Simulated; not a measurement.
# The molybdenum atom (septet): from Hartree-Fock to the top rungs, def2-SVPD, part 2 of 2

Gaussian basis; def2-SVPD, core rule «outside noble gas», up to 4 orbitals frozen. Earlier steps stand in the parts before.

## Step 9: CASSCF and MRCISD+Q, 6 electrons in 6 orbitals

Input file in.yaml:

```yaml
crystal:
  periodic: [false, false, false]
  atoms:
    - {symbol: Mo, position_ang: [0.000000, 0.000000, 0.000000]}
basis:
  gaussian: {orbitals: def2-SVPD}
magnetization: {spin_polarized: false, initial_magnetization: 6}
correlation: {method: fic_mrcisd_q, electrons: outside_noble_gas, active_space: {window: {electrons: 6, orbitals: 6}, shells: [{species: Mo, l: s, shell: 5}, {species: Mo, l: d, shell: 4}]}}
```

Command:

```bash
dft run in.yaml --threads 1 --pin off --events-out ev --progress --plain --max-ram 2393MiB
```

Log, cut to the lines that bear on the results:

```text
Functional definition: HF
  name "HF"
  cite "Fock, Z. Phys. 61, 126 (1930) doi:10.1007/BF01340294"
  parent pbe
[...]
308 factors; integrals over basis functions are off by at most 2.4e-8 eV
[...]
mean field -1837.95849488 eV, -67.5437288739 hartree, gradient 9.7e-7 eV, S^2 12.000000; 0 other end points of the search recorded, 0 dependent functions left out
reference -1837.95849488 eV, -67.5437288739 hartree; 10, 4 occupied and 24, 30 virtual orbitals, 308 factors
state -1837.95849488 eV, -67.5437288739 hartree
contracted CI cycle   1: correlation 0.00000000 eV, 0.0000000000 hartree, residual 1.08e1 eV
contracted CI cycle   2: correlation -1.59226031 eV, -0.0585144873 hartree, residual 8.41e-1 eV
contracted CI cycle   3: correlation -1.61655583 eV, -0.0594073311 hartree, residual 2.55e-1 eV
contracted CI cycle   4: correlation -1.61880714 eV, -0.0594900650 hartree, residual 8.73e-2 eV
contracted CI cycle   5: correlation -1.61910275 eV, -0.0595009284 hartree, residual 1.75e-2 eV
contracted CI cycle   6: correlation -1.61911133 eV, -0.0595012438 hartree, residual 3.63e-3 eV
contracted CI cycle   7: correlation -1.61911157 eV, -0.0595012526 hartree, residual 8.23e-4 eV
state -1837.95849488 eV, -67.5437288739 hartree; corrected -1839.62527381 eV, -67.6049818697 hartree
Total energy: -1839.62527381 eV, -67.6049818697 hartree
Checks for a lower state left out: starts, orbital_swaps
```

Wall time 0.42 s (1 thread of Intel Xeon 6975P-C, shared host).

From the report: 1 determinant; active occupations 1.00, 1.00, 1.00, 1.00, 1.00, 1.00.

## Step 10: CASSCF and MRCISD+Q(relaxed), 6 electrons in 6 orbitals

Input file in.yaml:

```yaml
crystal:
  periodic: [false, false, false]
  atoms:
    - {symbol: Mo, position_ang: [0.000000, 0.000000, 0.000000]}
basis:
  gaussian: {orbitals: def2-SVPD}
magnetization: {spin_polarized: false, initial_magnetization: 6}
correlation: {method: fic_mrcisd_q_relaxed, electrons: outside_noble_gas, active_space: {window: {electrons: 6, orbitals: 6}, shells: [{species: Mo, l: s, shell: 5}, {species: Mo, l: d, shell: 4}]}}
```

The command is unchanged.

Log, cut to the lines that bear on the results:

```text
Functional definition: HF
  name "HF"
  cite "Fock, Z. Phys. 61, 126 (1930) doi:10.1007/BF01340294"
  parent pbe
[...]
308 factors; integrals over basis functions are off by at most 2.4e-8 eV
[...]
mean field -1837.95849488 eV, -67.5437288739 hartree, gradient 9.7e-7 eV, S^2 12.000000; 0 other end points of the search recorded, 0 dependent functions left out
reference -1837.95849488 eV, -67.5437288739 hartree; 10, 4 occupied and 24, 30 virtual orbitals, 308 factors
state -1837.95849488 eV, -67.5437288739 hartree
contracted CI cycle   1: correlation 0.00000000 eV, 0.0000000000 hartree, residual 1.08e1 eV
contracted CI cycle   2: correlation -1.59226031 eV, -0.0585144873 hartree, residual 8.41e-1 eV
contracted CI cycle   3: correlation -1.61655583 eV, -0.0594073311 hartree, residual 2.55e-1 eV
contracted CI cycle   4: correlation -1.61880714 eV, -0.0594900650 hartree, residual 8.73e-2 eV
contracted CI cycle   5: correlation -1.61910275 eV, -0.0595009284 hartree, residual 1.75e-2 eV
contracted CI cycle   6: correlation -1.61911133 eV, -0.0595012438 hartree, residual 3.63e-3 eV
contracted CI cycle   7: correlation -1.61911157 eV, -0.0595012526 hartree, residual 8.23e-4 eV
state -1837.95849488 eV, -67.5437288739 hartree; corrected -1839.62527381 eV, -67.6049818697 hartree
Total energy: -1839.62527381 eV, -67.6049818697 hartree
Checks for a lower state left out: starts, orbital_swaps
```

Wall time 0.45 s (1 thread of Intel Xeon 6975P-C, shared host).

From the report: 1 determinant; active occupations 1.00, 1.00, 1.00, 1.00, 1.00, 1.00.

## Step 11: CASSCF and NEVPT4(SD), 6 electrons in 6 orbitals

Input file in.yaml:

```yaml
crystal:
  periodic: [false, false, false]
  atoms:
    - {symbol: Mo, position_ang: [0.000000, 0.000000, 0.000000]}
basis:
  gaussian: {orbitals: def2-SVPD}
magnetization: {spin_polarized: false, initial_magnetization: 6}
correlation: {method: fic_nevpt4_sd, electrons: outside_noble_gas, active_space: {window: {electrons: 6, orbitals: 6}, shells: [{species: Mo, l: s, shell: 5}, {species: Mo, l: d, shell: 4}]}}
```

The command is unchanged.

Log:

```text
Functional definition: HF
  name "HF"
  cite "Fock, Z. Phys. 61, 126 (1930) doi:10.1007/BF01340294"
  parent pbe
  exchange = exact_x
  correlation = 0
308 factors; integrals over basis functions are off by at most 2.4e-8 eV
mean field evaluation 1: about -1837.7542 eV, gradient 8.9e0 eV
mean field evaluation 2: about -1837.7542 eV, gradient 8.9e0 eV
mean field evaluation 4: about -1837.9580 eV, gradient 4.8e-1 eV
mean field evaluation 8: about -1837.9585 eV, gradient 3.8e-4 eV
mean field -1837.95849488 eV, -67.5437288739 hartree, gradient 9.7e-7 eV, S^2 12.000000; 0 other end points of the search recorded, 0 dependent functions left out
reference -1837.95849488 eV, -67.5437288739 hartree; 10, 4 occupied and 24, 30 virtual orbitals, 308 factors
state -1837.95849488 eV, -67.5437288739 hartree
state -1837.95849488 eV, -67.5437288739 hartree; corrected -1839.56567859 eV, -67.6027917858 hartree
Total energy: -1839.56567859 eV, -67.6027917858 hartree
Checks for a lower state left out: starts, orbital_swaps
```

Wall time 0.39 s (1 thread of Intel Xeon 6975P-C, shared host).

From the report: 1 determinant; active occupations 1.00, 1.00, 1.00, 1.00, 1.00, 1.00.

## Step 12: CASSCF and NEVPT2, 6 electrons in 6 orbitals

Input file in.yaml:

```yaml
crystal:
  periodic: [false, false, false]
  atoms:
    - {symbol: Mo, position_ang: [0.000000, 0.000000, 0.000000]}
basis:
  gaussian: {orbitals: def2-SVPD}
magnetization: {spin_polarized: false, initial_magnetization: 6}
correlation: {method: sc_nevpt2, electrons: outside_noble_gas, active_space: {window: {electrons: 6, orbitals: 6}, shells: [{species: Mo, l: s, shell: 5}, {species: Mo, l: d, shell: 4}]}}
```

The command is unchanged.

Log:

```text
Functional definition: HF
  name "HF"
  cite "Fock, Z. Phys. 61, 126 (1930) doi:10.1007/BF01340294"
  parent pbe
  exchange = exact_x
  correlation = 0
308 factors; integrals over basis functions are off by at most 2.4e-8 eV
mean field evaluation 1: about -1837.7542 eV, gradient 8.9e0 eV
mean field evaluation 2: about -1837.7542 eV, gradient 8.9e0 eV
mean field evaluation 4: about -1837.9580 eV, gradient 4.8e-1 eV
mean field evaluation 8: about -1837.9585 eV, gradient 3.8e-4 eV
mean field -1837.95849488 eV, -67.5437288739 hartree, gradient 9.7e-7 eV, S^2 12.000000; 0 other end points of the search recorded, 0 dependent functions left out
reference -1837.95849488 eV, -67.5437288739 hartree; 10, 4 occupied and 24, 30 virtual orbitals, 308 factors
state -1837.95849488 eV, -67.5437288739 hartree
state -1837.95849488 eV, -67.5437288739 hartree; corrected -1839.14211453 eV, -67.5872260938 hartree
Total energy: -1839.14211453 eV, -67.5872260938 hartree
Checks for a lower state left out: starts, orbital_swaps
```

Wall time 0.18 s (1 thread of Intel Xeon 6975P-C, shared host).

From the report: 1 determinant; active occupations 1.00, 1.00, 1.00, 1.00, 1.00, 1.00.

## Step 13: Full CI

Input file in.yaml:

```yaml
crystal:
  periodic: [false, false, false]
  atoms:
    - {symbol: Mo, position_ang: [0.000000, 0.000000, 0.000000]}
basis:
  gaussian: {orbitals: def2-SVPD}
magnetization: {spin_polarized: false, initial_magnetization: 6}
correlation: {method: fci, electrons: outside_noble_gas}
```

The command is unchanged.

Log:

```text
Functional definition: HF
  name "HF"
  cite "Fock, Z. Phys. 61, 126 (1930) doi:10.1007/BF01340294"
  parent pbe
  exchange = exact_x
  correlation = 0
308 factors; integrals over basis functions are off by at most 2.4e-8 eV
mean field evaluation 1: about -1837.7542 eV, gradient 8.9e0 eV
mean field evaluation 2: about -1837.7542 eV, gradient 8.9e0 eV
mean field evaluation 4: about -1837.9580 eV, gradient 4.8e-1 eV
mean field evaluation 8: about -1837.9585 eV, gradient 3.8e-4 eV
mean field -1837.95849488 eV, -67.5437288739 hartree, gradient 9.7e-7 eV, S^2 12.000000; 0 other end points of the search recorded, 0 dependent functions left out
mean field evaluation 16: about -1838.0111 eV, gradient 1.0e-1 eV
4 core orbitals not correlated: weight in the atoms' cores, before any rotation towards them, 1.000 or more for the frozen orbitals, at most 0.000 for the correlated occupied ones
reference -1837.95849488 eV, -67.5437288739 hartree; 6, 0 occupied and 24, 30 virtual orbitals, 308 factors
state -1839.63129516 eV, -67.6052031503 hartree
Total energy: -1839.63129516 eV, -67.6052031503 hartree
```

Run time: 12 s. Hardware: 1 thread of Intel Xeon 6975P-C, shared host; peak memory 0.25 GiB.

From the report: 74,091 determinants, symmetry Ag.

## Step 14: Natural occupations

Natural occupations of the FCI state about the gap (report; correlated orbitals 1 to 10): 0.991, 0.989, 0.989, 0.989, 0.989, 0.989, 0.005, 0.005, 0.005, 0.005. The count of effectively unpaired electrons, Σ n²(2 − n)², is 6.00; a single determinant of this spin has 6.

## Step 15: Misses and costs

The yardstick is full CI for this spin, exact in this basis with these frozen cores. Rows without a time come out of other runs: HF, MP2 and CCSD of CCSD(T), CCSDT of CCSDT(Q), CASSCF and MRCISD of the multireference runs.

Differences are taken before rounding.

```tsv
method	energy from the lowest RHF (kcal/mol)	from FCI (kcal/mol)	time
RHF	0.00	+38.58	
UHF	-1.24	+37.33	
RMP2	-33.46	+5.11	
UMP2	-34.63	+3.94	
CISD	-37.34	+1.24	0.48 s
RCCSD	-37.99	+0.59	
UCCSD	-39.15	-0.57	
RCCSD(T)	-38.54	+0.04	0.36 s
UCCSD(T)	-39.69	-1.11	0.33 s
RCCSDT	-38.64	-0.06	
UCCSDT	-39.79	-1.22	
CISDTQ	-38.56	+0.02	4.2 s
RCCSDT(Q)	-38.65	-0.07	1.1 s
UCCSDT(Q)	-39.80	-1.22	1.1 s
CASSCF valence	0.00	+38.58	
NEVPT2 valence	-27.29	+11.28	0.18 s
NEVPT4(SD) valence	-37.06	+1.51	0.39 s
MRCISD valence	-37.34	+1.24	
MRCISD+Q valence	-38.44	+0.14	0.42 s
MRCISD+Q(relaxed) valence	-38.44	+0.14	0.45 s
FCI	-38.58	0	12 s
```

Among the levels timed on like hardware and quicker than the yardstick, those that no quicker one beats, quickest first: NEVPT2 valence (0.18 s, +11.28 kcal/mol); UCCSD(T) (0.33 s, -1.11 kcal/mol); RCCSD(T) (0.36 s, +0.04 kcal/mol); CISDTQ (4.2 s, +0.02 kcal/mol). Runs this short are mostly start-up, so their order is noise.

## Step 16: Results

What follows sums up all 2 parts.

| quantity | value |
| --- | --- |
| FCI below the RHF energy | -1.6728 eV |
| RMP2 from FCI | +5.11 kcal/mol |
| UMP2 from FCI | +3.94 kcal/mol |
| RCCSD from FCI | +0.59 kcal/mol |
| RCCSD(T) from FCI | +0.04 kcal/mol |
| UCCSD(T) from FCI | -1.11 kcal/mol |
| RCCSDT(Q) from FCI | -0.07 kcal/mol |
| UCCSDT(Q) from FCI | -1.22 kcal/mol |
| NEVPT2 valence from FCI | +11.28 kcal/mol |
| NEVPT4(SD) valence from FCI | +1.51 kcal/mol |
| MRCISD+Q valence from FCI | +0.14 kcal/mol |
| levels within 1 kcal/mol (43 meV) | RCCSD, UCCSD, RCCSD(T), RCCSDT, CISDTQ, RCCSDT(Q), MRCISD+Q valence, MRCISD+Q(relaxed) valence |
| T1 diagnostic | 0.008 |
| effectively unpaired electrons | 6.00 |

What this shows: RCCSD(T) lands +0.04 kcal/mol from the yardstick (0.1 % of the correlation energy). CCSD(T) misses by +0.04 kcal/mol on the restricted determinant and by -1.11 kcal/mol on the unrestricted one; the two need not hold the same state or core. UCCSD, UCCSD(T), RCCSDT, UCCSDT, RCCSDT(Q), UCCSDT(Q) fall below full CI: unrestricted runs freeze a spin-polarised core, another one than full CI's, and coupled cluster isn't variational. One determinant dominates. Of the multireference levels listed MRCISD+Q valence comes nearest in total energy (+0.14 kcal/mol), which doesn't show that its space is the better one. These misses are within one basis, not against nature; the frozen cores of restricted and unrestricted runs differ, which can shift their rows.
